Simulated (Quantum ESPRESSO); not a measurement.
Wanted: the native input for a Quantum ESPRESSO 7.5 run.

| Item | Value |
| --- | --- |
| Task | relaxation of cell and atoms |
| Functional | PBEsol |
| Potentials or basis | GBRV 1.5 PBEsol |
| Cutoff | 871 eV |
| Density cutoff | 7007 eV |
| k mesh | 11 × 11 × 6 |
| Occupations | fermi-dirac, width 0.05 eV |
| Spin | no spin polarisation |
| Target pressure | 30 GPa |
| Mixing beta | 0.5 |
| Most SCF iterations | 120 |
| SCF threshold | 4e-10 Ry |
| Most ionic steps | 40 |
| Forc conv thr | 0.0004 Ry/bohr |
| Etot conv thr | 1e-05 Ry |
| Ion dynamics | bfgs |
| Cell dynamics | bfgs |
| Press conv thr | 0.3 kbar |

The system is RuW.

```
CELL_PARAMETERS angstrom
2.76681 0.00000 0.00000
-1.38340 2.39613 0.00000
0.00000 0.00000 4.46224
ATOMIC_POSITIONS crystal
W 0.66667 0.33333 0.00000
Ru 0.00000 0.00000 0.50000
```

The cell comes from a database or a generator and needn't be the stable form of this composition.

One way to write it, as run:

pw.in

```
&CONTROL
  calculation = 'vc-relax'
  prefix = 'pwscf'
  outdir = './tmp'
  pseudo_dir = './pseudo'
  tprnfor = .true.
  tstress = .true.
  disk_io = 'low'
  nstep = 40
  forc_conv_thr = 0.0004
  etot_conv_thr = 1d-05
/
&SYSTEM
  ibrav = 0
  nat = 2
  ntyp = 2
  ecutwfc = 64
  ecutrho = 515
  nbnd = 22
  occupations = 'smearing'
  smearing = 'fd'
  degauss = 0.00367493
/
&ELECTRONS
  conv_thr = 4d-10
  electron_maxstep = 120
  mixing_beta = 0.5
/
&IONS
  ion_dynamics = 'bfgs'
/
&CELL
  cell_dynamics = 'bfgs'
  press = 300
  press_conv_thr = 0.3
/
ATOMIC_SPECIES
W    183.8400 w_pbesol_v1.2.uspp.F.UPF
Ru   101.0700 ru_pbesol_v1.2.uspp.F.UPF
CELL_PARAMETERS angstrom
   2.7668085886    0.0000000000    0.0000000000
  -1.3834042943    2.3961265251    0.0000000000
   0.0000000000    0.0000000000    4.4622399400
ATOMIC_POSITIONS crystal
W      0.6666666667    0.3333333333    0.0000000000
Ru     0.0000000000    0.0000000000    0.5000000000
K_POINTS automatic
11 11 6 0 0 0
```

Potentials or basis: GBRV 1.5 PBEsol.

Run with:

```sh
$ OMP_NUM_THREADS=1 mpirun -n 2 pw.x -nk 2 -in pw.in > pw.out
```

It gave:

```yaml
Relaxed_volume: 13.45 Å³/atom
Relaxed_cell: a = 2.689 Å, b = 2.689 Å, c = 4.298 Å, α = 90.00°, β = 90.00°, γ = 120.00°
Space_group_after_relaxing_to_0.05_Å: P-6m2 (No. 187)
Energy_change_on_relaxing_the_enthalpy_is_what_falls: +88.5 meV/atom
Ionic_steps: 5
Pressure_after_relaxing: 30.0 GPa
Band_gap_on_the_k_mesh: none (metal or under the smearing width)
```

It took 5.3 min on 2 MPI ranks on Intel(R) Xeon(R) Processor @ 2.50GHz (Skylake/Cascade Lake) (shared host), peak memory 0.46 GiB a rank.
